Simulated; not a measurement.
# Al3Ru2: a test of stability by relaxation, part 2 of 2

Aim: for Al3Ru2, disturb the structure and relax it again.

DFT PBEsol, scalar-relativistic, plane waves, PAW.

## Step 7: Relaxation of the disturbed structure

Contents of input.yaml:

```yaml
crystal:
  lattice:
    - [-1.5355006154, 1.5952759923, 7.2167445167]
    - [1.4910047228, -1.5319418687, 7.1934910394]
    - [1.5149039574, 1.5113452107, -7.2030865515]
  atoms:
    - { symbol: Al, position: [0.0013362052, -0.0026141783, -0.0024874771] }
    - { symbol: Al, position: [0.8039573463, 0.8050735575, -0.0017109042] }
    - { symbol: Al, position: [0.1926779919, 0.1907468532, -0.0039493849] }
    - { symbol: Ru, position: [0.6060230957, 0.6095111314, 0.0049715354] }
    - { symbol: Ru, position: [0.3960053609, 0.3972826363, 0.0031762308] }
basis:
  ecutwfc: 420
kpoints:
  mp_grid: { grid: [16, 16, 16] }
hamiltonian:
  xc: pbesol
scf:
  occupations: { method: gaussian, width: 0.15 }
output:
  forces: true
  stress: true
  eigenvalues: true
relax:
  adjacent_minimum: "off"
  f_tol: 0.01
  max_steps: 80
  cell: { stress_tol: 0.1 }
```

The run is started by

```sh
dft run input.yaml --threads 2 --pin off --max-ram 5120MiB --backend cpu --events-out ev --progress --plain --runs-dir out
```

The program printed:

```text
Warning: RAYON_NUM_THREADS=2 ignored (pool sized by the plan → 2); use --threads N
basis.fft_grid_basis auto: the FFT boxes are laid along the combinations [[1, 0, 1], [0, 1, 1], [0, -1, 0]] of the cell's own vectors, 3.107, 3.006 and 7.504 Å long. The dense box has 24×24×54 points. Along the cell's own vectors, as sized, it would have 54×54×54, 5.06 times as many. basis.fft_grid_basis: typed keeps the cell's own vectors: state it where this run's energies or levels are differenced outside the engine with another run's, or held beside a run that keeps those vectors.
Engine: dft, aarch64-unknown-linux-gnu
Pseudopotentials: kind: paw
Pseudopotential: Al, paw, valence charge 3, recommended cutoff 420 eV (normal), Al.paw
Pseudopotential: Ru, paw, valence charge 16, recommended cutoff 420 eV (normal), Ru.paw
Functional definition: PBEsol
  exchange = pbesol_x
  correlation = pbesol_c
Crystal: 5 atoms, lattice volume = 67.278 Å³
Basis set: ecut = 420 eV, 1315 PW (Γ), FFT grids on a1+a3, a2+a3, −a2, exchange–correlation on 48×48×108 points (8 copies of the dense FFT grid, shifted against one another)
Bands: 26, of which v1, the nominal top of the filled ones, is band 21 counted from 1 (20 counted from 0)
Symmetry: 1 space group operations
Space group: P1 (ITA 1), of the structure as read, at distance tolerance 4.1e-5 Å
k-points: 2052 of 4096 (time reversal used)
Non-local potential: Al, projectors of the file, l = 0: 2, l = 1: 2, l = 2: 1
Non-local potential: Ru, projectors of the file, l = 0: 3, l = 1: 2, l = 2: 2, l = 3: 1
PAW form: soft (Blöchl's): semilocal exchange-correlation on the pseudo side does not see the compensation charge
PAW frozen core: Al, regenerated for the run's functional, and the local potential with it (the file was generated under x = pbe(κ = 0.804, μ = 0.2195149727645171), c = pbe(β = 0.06672455060314922))
PAW frozen core: Ru, regenerated for the run's functional, and the local potential with it (the file was generated under x = pbe(κ = 0.804, μ = 0.2195149727645171), c = pbe(β = 0.06672455060314922))
PAW one-centre angular grid: Al, 110 points (default); XC on 64 Gauss nodes
PAW one-centre angular grid: Ru, 590 points (default); XC on 64 Gauss nodes
Initial density: superposition of atomic densities (neutral atoms: chi_scale 0, normalization atom), corrected by the library's trained network
Initial wavefunctions: pseudopotential atomic-orbital guess
Functional: x = pbesol(κ = 0.804, μ = 0.12345679012345678), c = pbesol(β = 0.046)
SCF iter   1: F=—  HF=-13209.976642 eV  |F-HF|=—  |Δ(HF+E_count)|=         —  Δρ=4.37e-3  dr2=2.15e-2  ethr=1.77e-3  ⟨swp⟩=6.2  Hψ=245343  notcnv=0
preconditioner: auto → Kerker (q_TF=auto, 2.512 Å⁻¹)  [metal: Δε(μ)=0.000 eV  Ē_g=6.627 eV  σ=0.150 eV  W_gap=0.00  n_scr=20 (ndim 8)  ℏωp=22.6 eV  f_vac=0.000  D(μ)=1.44/eV (n_scr^D=4)]
SCF iter   2: F=—  HF=-13209.973654 eV  |F-HF|=—  |Δ(HF+E_count)|=   2.99e-3  Δρ=2.37e-3  dr2=7.97e-3  ethr=5.24e-5  ⟨swp⟩=1.0  Hψ=69768  notcnv=0
SCF iter   3: F=—  HF=-13209.972095 eV  |F-HF|=—  |Δ(HF+E_count)|=   1.56e-3  Δρ=3.92e-4  dr2=1.68e-4  ethr=1.94e-5  ⟨swp⟩=2.0  Hψ=71579  notcnv=0
SCF iter   4: F=—  HF=-13209.972049 eV  |F-HF|=—  |Δ(HF+E_count)|=   4.57e-5  Δρ=1.05e-4  dr2=1.47e-5  ethr=4.09e-7  ⟨swp⟩=2.1  Hψ=88034  notcnv=0
SCF iter   5: F=—  HF=-13209.972064 eV  |F-HF|=—  |Δ(HF+E_count)|=   1.50e-5  Δρ=3.17e-5  dr2=1.12e-6  ethr=3.59e-8  ⟨swp⟩=2.4  Hψ=77819  notcnv=0
SCF iter   6: F=-13209.972064 eV  HF=-13209.972064 eV  |F-HF|=2.09e-8  |Δ(HF+E_count)|=   3.23e-7  Δρ=8.33e-6  dr2=3.50e-8  ethr=2.44e-10  ⟨swp⟩=7.9  Hψ=254952  notcnv=0
SCF 1 converged in 6 iterations: F = -13209.972064 eV  dr2 = 3.50e-8
relax step   1: F+E_penalty+E_count = -13209.97206390 eV  Δ(F+E_penalty+E_count) = +0.000e0 eV  max|allowed force component| = 3.207e-1 eV/Å  Δτ_max = 0.0000 Å  P = +0.153 GPa  Ω = 67.278 Å³  (6 SCF iters, dr2 threshold 1.00e-7 eV, accepted)
Crystal: 5 atoms, lattice volume = 67.346 Å³
Basis set: ecut = 420 eV, 1319 PW (Γ), FFT grids on a1+a3, a2+a3, −a2, exchange–correlation on 48×48×108 points (8 copies of the dense FFT grid, shifted against one another)
Initial density: handed on by an earlier stage of this run
Initial wavefunctions: those handed on with the density
iter 1 solved again at ethr=4.26e-5 eV; its pass at ethr=3.10e-3 eV (dr2=1.75e-2 eV) is discarded
SCF iter   1: F=—  HF=-13210.001463 eV  |F-HF|=—  |Δ(HF+E_count)|=         —  Δρ=7.56e-3  dr2=1.93e-2  ethr=4.26e-5  ⟨swp⟩=2.3  Hψ=299633  notcnv=0
preconditioner: auto → Kerker (q_TF=auto, 2.512 Å⁻¹)  [metal: Δε(μ)=0.001 eV  Ē_g=6.633 eV  σ=0.150 eV  W_gap=0.00  n_scr=20 (ndim 8)  ℏωp=22.6 eV  f_vac=0.000  D(μ)=1.18/eV (n_scr^D=4)]
SCF iter   2: F=—  HF=-13209.997025 eV  |F-HF|=—  |Δ(HF+E_count)|=   4.44e-3  Δρ=3.67e-3  dr2=6.52e-3  ethr=4.26e-5  ⟨swp⟩=1.0  Hψ=53352  notcnv=0
SCF iter   3: F=—  HF=-13209.994901 eV  |F-HF|=—  |Δ(HF+E_count)|=   2.12e-3  Δρ=5.50e-4  dr2=3.83e-4  ethr=1.59e-5  ⟨swp⟩=2.7  Hψ=93364  notcnv=0
SCF iter   4: F=—  HF=-13209.994786 eV  |F-HF|=—  |Δ(HF+E_count)|=   1.16e-4  Δρ=8.71e-5  dr2=1.14e-5  ethr=9.33e-7  ⟨swp⟩=2.0  Hψ=75067  notcnv=0
SCF iter   5: F=—  HF=-13209.994784 eV  |F-HF|=—  |Δ(HF+E_count)|=   1.46e-6  Δρ=3.07e-5  dr2=3.43e-6  ethr=2.79e-8  ⟨swp⟩=2.3  Hψ=84836  notcnv=0
SCF iter   6: F=-13209.994784 eV  HF=-13209.994784 eV  |F-HF|=2.27e-7  |Δ(HF+E_count)|=   4.65e-7  Δρ=1.00e-5  dr2=2.52e-7  ethr=1.22e-9  ⟨swp⟩=3.3  Hψ=200579  notcnv=0
SCF 2 converged in 6 iterations: F = -13209.994784 eV  dr2 = 2.52e-7
relax step   2: F+E_penalty+E_count = -13209.99478354 eV  Δ(F+E_penalty+E_count) = -2.272e-2 eV  max|allowed force component| = 1.487e-1 eV/Å  Δτ_max = 0.0212 Å  P = +0.061 GPa  Ω = 67.346 Å³  energy of the carried Pulay correction = -2.355e-5 eV  (6 SCF iters, dr2 threshold 5.00e-7 eV, accepted)
Crystal: 5 atoms, lattice volume = 67.421 Å³
Basis set: ecut = 420 eV, 1317 PW (Γ), FFT grids on a1+a3, a2+a3, −a2, exchange–correlation on 48×48×108 points (8 copies of the dense FFT grid, shifted against one another)
iter 1 solved again at ethr=8.65e-6 eV; its pass at ethr=3.10e-3 eV (dr2=3.55e-3 eV) is discarded
SCF iter   1: F=—  HF=-13210.022604 eV  |F-HF|=—  |Δ(HF+E_count)|=         —  Δρ=3.39e-3  dr2=3.78e-3  ethr=8.65e-6  ⟨swp⟩=2.4  Hψ=302102  notcnv=0
preconditioner: auto → Kerker (q_TF=auto, 2.511 Å⁻¹)  [metal: Δε(μ)=0.002 eV  Ē_g=6.626 eV  σ=0.150 eV  W_gap=0.01  n_scr=20 (ndim 8)  ℏωp=22.6 eV  f_vac=0.000  D(μ)=1.20/eV (n_scr^D=4)]
SCF iter   2: F=—  HF=-13210.021694 eV  |F-HF|=—  |Δ(HF+E_count)|=   9.10e-4  Δρ=1.64e-3  dr2=1.26e-3  ethr=8.65e-6  ⟨swp⟩=1.0  Hψ=53352  notcnv=0
SCF iter   3: F=—  HF=-13210.021267 eV  |F-HF|=—  |Δ(HF+E_count)|=   4.27e-4  Δρ=2.42e-4  dr2=7.11e-5  ethr=3.08e-6  ⟨swp⟩=2.8  Hψ=94049  notcnv=0
SCF iter   4: F=—  HF=-13210.021250 eV  |F-HF|=—  |Δ(HF+E_count)|=   1.78e-5  Δρ=3.75e-5  dr2=8.55e-7  ethr=1.74e-7  ⟨swp⟩=2.0  Hψ=76140  notcnv=0
iter 5 did not close the SCF: its close was put off for the readings that it lacked (scf_convergence_deferred on its scf_iter line)
SCF iter   5: F=-13210.021249 eV  HF=-13210.021249 eV  |F-HF|=1.25e-7  |Δ(HF+E_count)|=   5.57e-8  Δρ=1.00e-5  dr2=1.48e-7  ethr=2.08e-9  ⟨swp⟩=2.5  Hψ=93065  notcnv=0
SCF iter   6: F=-13210.021249 eV  HF=-13210.021249 eV  |F-HF|=1.92e-8  |Δ(HF+E_count)|=   2.60e-8  Δρ=2.41e-6  dr2=2.08e-8  ethr=3.60e-10  ⟨swp⟩=2.1  Hψ=182880  notcnv=0
SCF 3 converged in 6 iterations: F = -13210.021249 eV  dr2 = 2.08e-8
relax step   3: F+E_penalty+E_count = -13210.02124940 eV  Δ(F+E_penalty+E_count) = -2.647e-2 eV  max|allowed force component| = 5.098e-2 eV/Å  Δτ_max = 0.0092 Å  P = -0.320 GPa  Ω = 67.421 Å³  energy of the carried Pulay correction = -4.947e-5 eV  (6 SCF iters, dr2 threshold 5.00e-7 eV, accepted)
Crystal: 5 atoms, lattice volume = 67.145 Å³
iter 1 solved again at ethr=1.13e-6 eV; its pass at ethr=3.10e-3 eV (dr2=4.62e-4 eV) is discarded
SCF iter   1: F=—  HF=-13210.021752 eV  |F-HF|=—  |Δ(HF+E_count)|=         —  Δρ=8.61e-4  dr2=4.79e-4  ethr=1.13e-6  ⟨swp⟩=2.0  Hψ=259884  notcnv=0
preconditioner: auto → Kerker (q_TF=auto, 2.513 Å⁻¹)  [metal: Δε(μ)=0.004 eV  Ē_g=6.654 eV  σ=0.150 eV  W_gap=0.02  n_scr=20 (ndim 8)  ℏωp=22.7 eV  f_vac=0.000  D(μ)=1.20/eV (n_scr^D=4)]
SCF iter   2: F=—  HF=-13210.021688 eV  |F-HF|=—  |Δ(HF+E_count)|=   6.38e-5  Δρ=4.36e-4  dr2=1.15e-4  ethr=1.13e-6  ⟨swp⟩=1.0  Hψ=53352  notcnv=0
SCF iter   3: F=—  HF=-13210.021662 eV  |F-HF|=—  |Δ(HF+E_count)|=   2.58e-5  Δρ=7.59e-5  dr2=6.13e-6  ethr=2.80e-7  ⟨swp⟩=1.9  Hψ=72592  notcnv=0
iter 4 did not close the SCF: its close was put off for the readings that it lacked (scf_convergence_deferred on its scf_iter line)
SCF iter   4: F=-13210.021661 eV  HF=-13210.021661 eV  |F-HF|=2.14e-7  |Δ(HF+E_count)|=   1.51e-6  Δρ=1.69e-5  dr2=2.79e-7  ethr=1.50e-8  ⟨swp⟩=2.4  Hψ=76153  notcnv=0
iter 5 did not close the SCF: its close was put off for the readings that it lacked (scf_convergence_deferred on its scf_iter line)
SCF iter   5: F=-13210.021661 eV  HF=-13210.021661 eV  |F-HF|=2.28e-8  |Δ(HF+E_count)|=   6.95e-8  Δρ=3.33e-6  dr2=2.55e-8  ethr=6.79e-10  ⟨swp⟩=2.1  Hψ=92262  notcnv=0
SCF iter   6: F=-13210.021661 eV  HF=-13210.021661 eV  |F-HF|=3.25e-9  |Δ(HF+E_count)|=   3.98e-9  Δρ=8.56e-7  dr2=3.45e-9  ethr=6.22e-11  ⟨swp⟩=2.0  Hψ=138444  notcnv=0
SCF 4 converged in 6 iterations: F = -13210.021661 eV  dr2 = 3.45e-9
relax step   4: F+E_penalty+E_count = -13210.02166088 eV  Δ(F+E_penalty+E_count) = -4.115e-4 eV  max|allowed force component| = 1.140e-2 eV/Å  Δτ_max = 0.0034 Å  P = +0.487 GPa  Ω = 67.145 Å³  energy of the carried Pulay correction = +4.618e-5 eV  (6 SCF iters, dr2 threshold 5.00e-7 eV, accepted)
Crystal: 5 atoms, lattice volume = 67.308 Å³
iter 1 solved again at ethr=1.99e-7 eV; its pass at ethr=3.10e-3 eV (dr2=8.16e-5 eV) is discarded
SCF iter   1: F=—  HF=-13210.021869 eV  |F-HF|=—  |Δ(HF+E_count)|=         —  Δρ=2.94e-4  dr2=8.58e-5  ethr=1.99e-7  ⟨swp⟩=2.2  Hψ=254574  notcnv=0
preconditioner: auto → Kerker (q_TF=auto, 2.512 Å⁻¹)  [metal: Δε(μ)=0.004 eV  Ē_g=6.638 eV  σ=0.150 eV  W_gap=0.02  n_scr=20 (ndim 8)  ℏωp=22.6 eV  f_vac=0.000  D(μ)=1.19/eV (n_scr^D=4)]
SCF iter   2: F=—  HF=-13210.021863 eV  |F-HF|=—  |Δ(HF+E_count)|=   6.23e-6  Δρ=1.31e-4  dr2=1.51e-5  ethr=1.99e-7  ⟨swp⟩=1.2  Hψ=56709  notcnv=0
iter 3 did not close the SCF: its close was put off for the readings that it lacked (scf_convergence_deferred on its scf_iter line)
SCF iter   3: F=-13210.021859 eV  HF=-13210.021860 eV  |F-HF|=1.51e-7  |Δ(HF+E_count)|=   3.22e-6  Δρ=2.52e-5  dr2=3.38e-7  ethr=3.68e-8  ⟨swp⟩=2.2  Hψ=67124  notcnv=0
iter 4 did not close the SCF: its close was put off for the readings that it lacked (scf_convergence_deferred on its scf_iter line)
SCF iter   4: F=-13210.021859 eV  HF=-13210.021860 eV  |F-HF|=1.43e-8  |Δ(HF+E_count)|=   6.23e-8  Δρ=4.09e-6  dr2=1.95e-8  ethr=8.24e-10  ⟨swp⟩=2.6  Hψ=78517  notcnv=0
iter 5 did not close the SCF: its close was put off for the readings that it lacked (scf_convergence_deferred on its scf_iter line)
SCF iter   5: F=-13210.021860 eV  HF=-13210.021860 eV  |F-HF|=1.57e-9  |Δ(HF+E_count)|=   4.14e-9  Δρ=9.34e-7  dr2=1.74e-9  ethr=4.76e-11  ⟨swp⟩=2.5  Hψ=88648  notcnv=0
SCF iter   6: F=-13210.021860 eV  HF=-13210.021860 eV  |F-HF|=2.07e-10  |Δ(HF+E_count)|=  3.29e-10  Δρ=3.02e-7  dr2=2.24e-10  ethr=4.23e-12  ⟨swp⟩=1.0  Hψ=136581  notcnv=0
SCF 5 converged in 6 iterations: F = -13210.021860 eV  dr2 = 2.24e-10
relax step   5: F+E_penalty+E_count = -13210.02185950 eV  Δ(F+E_penalty+E_count) = -1.986e-4 eV  max|allowed force component| = 2.571e-4 eV/Å  Δτ_max = 0.0005 Å  P = +0.004 GPa  Ω = 67.308 Å³  energy of the carried Pulay correction = -1.048e-5 eV  (6 SCF iters, dr2 threshold 5.00e-7 eV, accepted)
Basis set: ecut = 420 eV, 1315 PW (Γ), FFT grids on a1+a3, a2+a3, −a2, exchange–correlation on 48×48×100 points (8 copies of the dense FFT grid, shifted against one another)
Initial wavefunctions: pseudopotential atomic-orbital guess (no wavefunctions were taken with the density)
iter 1 solved again at ethr=1.16e-7 eV; its pass at ethr=3.10e-3 eV (dr2=4.77e-5 eV) is discarded
SCF iter   1: F=—  HF=-13210.021984 eV  |F-HF|=—  |Δ(HF+E_count)|=         —  Δρ=5.52e-5  dr2=1.48e-7  ethr=1.16e-7  ⟨swp⟩=3.0  Hψ=372185  notcnv=0
preconditioner: auto → Kerker (q_TF=auto, 2.512 Å⁻¹)  [metal: Δε(μ)=0.004 eV  Ē_g=6.638 eV  σ=0.150 eV  W_gap=0.02  n_scr=20 (ndim 8)  ℏωp=22.6 eV  f_vac=0.000  D(μ)=1.20/eV (n_scr^D=4)]
SCF iter   2: F=—  HF=-13210.021956 eV  |F-HF|=—  |Δ(HF+E_count)|=   2.81e-5  Δρ=2.78e-5  dr2=3.37e-8  ethr=3.61e-10  ⟨swp⟩=2.0  Hψ=93355  notcnv=0
SCF iter   3: F=—  HF=-13210.021956 eV  |F-HF|=—  |Δ(HF+E_count)|=   8.25e-9  Δρ=2.03e-6  dr2=4.28e-10  ethr=8.23e-11  ⟨swp⟩=2.1  Hψ=95534  notcnv=0
iter 4 did not close the SCF: its close was put off for the readings that it lacked (scf_convergence_deferred on its scf_iter line)
SCF iter   4: F=-13210.021956 eV  HF=-13210.021956 eV  |F-HF|=1.46e-11  |Δ(HF+E_count)|=  2.18e-10  Δρ=3.34e-7  dr2=4.26e-11  ethr=1.04e-12  ⟨swp⟩=1.0  Hψ=53803  notcnv=0
iter 5 did not close the SCF: its close was put off for the readings that it lacked (scf_convergence_deferred on its scf_iter line)
SCF iter   5: F=-13210.021956 eV  HF=-13210.021956 eV  |F-HF|=3.64e-12  |Δ(HF+E_count)|=    0.00e0  Δρ=5.65e-8  dr2=4.72e-12  ethr=1.00e-12  ⟨swp⟩=1.0  Hψ=53352  notcnv=0
iter 6 did not close the SCF: its close was put off for the readings that it lacked (scf_convergence_deferred on its scf_iter line)
SCF iter   6: F=-13210.021956 eV  HF=-13210.021956 eV  |F-HF|=1.82e-12  |Δ(HF+E_count)|=    0.00e0  Δρ=1.32e-8  dr2=3.28e-13  ethr=1.00e-12  ⟨swp⟩=1.0  Hψ=53352  notcnv=0
iter 7 did not close the SCF: its close was put off for the readings that it lacked (scf_convergence_deferred on its scf_iter line)
SCF iter   7: F=-13210.021956 eV  HF=-13210.021956 eV  |F-HF|=1.82e-12  |Δ(HF+E_count)|=    0.00e0  Δρ=4.28e-9  dr2=4.26e-14  ethr=1.00e-12  ⟨swp⟩=1.0  Hψ=53352  notcnv=0
SCF iter   8: F=-13210.021956 eV  HF=-13210.021956 eV  |F-HF|=1.82e-12  |Δ(HF+E_count)|=  3.64e-12  Δρ=1.70e-9  dr2=4.89e-15  ethr=1.00e-12  ⟨swp⟩=2.0  Hψ=118793  notcnv=0
SCF 6 converged in 8 iterations: F = -13210.021956 eV  dr2 = 4.89e-15
relax step   6: F+E_penalty+E_count = -13210.02195566 eV  Δ(F+E_penalty+E_count) = -9.616e-5 eV  max|allowed force component| = 2.165e-4 eV/Å  Δτ_max = 0.0000 Å  P = +0.007 GPa  Ω = 67.308 Å³  stress off target by 1.97e-2 GPa  SCF on the basis re-selected at this cell (its energy is not comparable with the rows above)  (8 SCF iters)
basis re-selected at this cell: Δ(F+E_penalty+E_count) = -9.616e-5 eV, ΔP = +0.003 GPa vs the last step (what re-selecting the basis moved, of the pressure what is left beyond the Pulay correction that the steps carried, after the strain that the cell walked since its last selection, with what the two solves' SCF thresholds leave and, on support functions, any second-order correction that the steps lacked; it is no measure of the basis error at this ecutwfc). The dense FFT grid was sized anew with the basis: this SCF ran on 24×24×50 points, the steps before it on 24×24×54, so part of this shift can come from that change (see relax.cell in the input reference). This SCF's stress stands 1.97e-2 GPa from its target on what of the cell is left free (relax.cell.stress_tol is 1.00e-1 GPa) and its largest allowed force component is 2.17e-4 eV/Å (relax.f_tol is 1.00e-2 eV/Å): within both
SCF converged after 8 iterations
Free energy (F): -13210.021956 eV
Harris-Foulkes:  -13210.021956 eV  (|F-HF|=1.82e-12)
Internal energy: -13210.008485 eV  (E = F + TS)
E sigma→0 (E₀):  -13210.015221 eV
Entropy (-TS):   -0.013470 eV (-2.694 meV/atom)
Fermi energy:    14.735804 eV
--- Per-component energies (eV) ---
  E_band       = -265.459790
  E_kinetic    = 1112.507983
  E_local      = -4082.176046  (includes V_loc(G=0)·N_el)
  E_nonlocal   = 723.049249
  E_hartree    = 1506.051407
  E_xc         = -502.584320
  E_vxc        = -571.896879  (∫ρ·V_xc dr)
  E_paw        = -8165.628580  (= ΣΔE_a)
  E_vpaw       = -459.046522  (= ΣTr[D̂ρ^β])
  E_aug_tail   = -0.000385  (compensation charges beyond the density's cutoff)
  E_ewald      = -3801.791802
  E_core_change = 0.564009  (= ΣΔE_core)
  E_smearing   = -0.013470  (= −TS)
  E_closure    = -0.000000  (closes the sum)
  Σ components = -13210.021956   (vs F -13210.021956, Δ=0.00e0)
--- Forces (eV/Å), atoms counted from 1 ---
  atom   1  Al    -0.00004103     0.00008397    -0.00005859
  atom   2  Al    -0.00013840    -0.00015578    -0.00020520
  atom   3  Al     0.00005737     0.00002876     0.00019814
  atom   4  Ru    -0.00009447     0.00004203    -0.00004096
  atom   5  Ru     0.00021653     0.00000102     0.00010662
  max |Σ_I F_I| component: 1.34e-8 eV/Å
--- Stress (GPa, compression-positive) ---
        0.018824       0.003774       0.001741
        0.003774       0.000488      -0.001733
        0.001741      -0.001733       0.000609
  P = ⅓ Tr σ = 0.0066 GPa (0.066 kbar)
--- Band table (eV; the first three rows and the last of 2052) ---
  k-point 0: bands = ["-57.0594", "-57.0522", "-27.1509", "-27.0851", "-27.0849", "-27.0769", "-27.0766", "-27.0526", "4.3747", "7.3283", "7.5307", "11.0065", "11.2447", "11.5135", "13.2361", "13.3514", "13.3523", "13.8838", "13.8848", "14.5121", "14.6530", "18.1476", "19.3859", "20.1757", "20.1778", "20.7311"]
  k-point 1: bands = ["-57.0585", "-57.0514", "-27.1495", "-27.0909", "-27.0904", "-27.0825", "-27.0821", "-27.0515", "4.5083", "7.4089", "7.6768", "11.0595", "11.2944", "11.5517", "13.1916", "13.2292", "13.3962", "13.7719", "13.8310", "14.3275", "14.4935", "18.3175", "19.3404", "19.4583", "19.8130", "20.4934"]
  k-point 2: bands = ["-57.0561", "-57.0491", "-27.1454", "-27.1075", "-27.1058", "-27.0986", "-27.0973", "-27.0483", "4.9018", "7.6436", "8.0978", "11.2100", "11.4384", "11.6420", "12.9084", "13.0754", "13.4996", "13.5119", "13.6728", "13.8285", "14.0695", "18.4671", "18.5814", "19.4069", "19.6414", "19.9518"]
  k-point 2051: bands = ["-57.0594", "-57.0523", "-27.1492", "-27.0852", "-27.0849", "-27.0768", "-27.0766", "-27.0544", "4.8493", "5.6455", "9.4223", "10.6551", "11.1522", "11.6246", "12.7823", "13.1333", "13.1344", "14.2241", "14.2248", "14.5281", "14.6362", "17.1374", "19.0700", "19.0724", "20.4383", "21.8088"]
--- Relaxed structure (5 steps of the walk, 5 accepted, 1 SCFs on fresh bases) ---
  F+E_penalty+E_count = -13210.02195566 eV   max|allowed force component| = 2.165e-4 eV/Å   (the final SCF, on the basis selected at the relaxed cell)
  cell:  # Å, volume = 67.3083 Å³
    - [-1.5365660699349155, 1.5367037976396605, 7.126943866409608]
    - [1.5364939826517081, -1.5366141821126724, 7.126904622689005]
    - [1.5365226582698195, 1.5365704794356416, -7.126922118789968]
  atoms:
    - { symbol: Al, position: [-4.124538754855154e-6, 1.261335109820551e-6, -3.4396366104660245e-6] }
    - { symbol: Al, position: [0.8062689472280847, 0.8062653351106326, 7.550907133523151e-6] }
    - { symbol: Al, position: [0.19373635307804124, 0.1937363950423153, -6.944084080415985e-7] }
    - { symbol: Ru, position: [0.6056466642719128, 0.6056474670461826, 1.1153443400846966e-6] }
    - { symbol: Ru, position: [0.3943521599607159, 0.39434954156575996, -4.532206454957734e-6] }
```

Wall time 15 min (2 threads of Arm Neoverse V2, shared host); peak memory 3.1 GiB.

Step by step:

| step | E - E(step 1) (eV/cell) | largest force component (eV/Å) | pressure (GPa) | volume (Å³) |
| --- | --- | --- | --- | --- |
| 1 | 0.0000 | 0.3207 | 0.15 | 67.28 |
| 2 | -0.0227 | 0.1487 | 0.06 | 67.35 |
| 3 | -0.0492 | 0.0510 | -0.32 | 67.42 |
| 4 | -0.0496 | 0.0114 | 0.49 | 67.14 |
| 5 | -0.0498 | 0.0003 | 0.00 | 67.31 |
| 6 | -0.0499 | 0.0002 | 0.01 | 67.31 |

Step 1 is the start. Step 6 repeats the geometry before it on a plane-wave basis chosen anew for that cell, so its energy need not be comparable with the rows above.

|  | before | after | change |
| --- | --- | --- | --- |
| a (Å) | 7.549 | 7.451 | -1.3 % |
| b (Å) | 7.504 | 7.451 | -0.7 % |
| c (Å) | 7.514 | 7.451 | -0.8 % |
| α (°) | 156.91 | 156.20 | -0.5 % |
| γ (°) | 33.61 | 33.91 | +0.9 % |
| volume (Å³/atom) | 13.46 | 13.46 | 0.0 % |
| shortest distance (Å) | 2.482 | 2.510 | +1.1 % |
| space group (0.01 Å) | P1 | I4/mmm | changed |

## Step 8: Outcome

The summary covers parts 1 to 2. Changes of volume or cell count from the first structure of part 1.

```
                                                                           quantity                                        value
                  cost of the disturbance (test of stability by relaxation, step 5)                                10.0 meV/atom
end of the relaxation, from the reference (test of stability by relaxation, step 5)                                -0.0 meV/atom
                        final space group (test of stability by relaxation, step 5)  I4/mmm (tolerance 0.05 Å; reference I4/mmm)
                            volume change (test of stability by relaxation, step 5)                                      +0.00 %
```

What this shows: Test of stability by relaxation, step 5: it comes back to the reference (within 1.5 meV/atom), so the structure resists this disturbance.
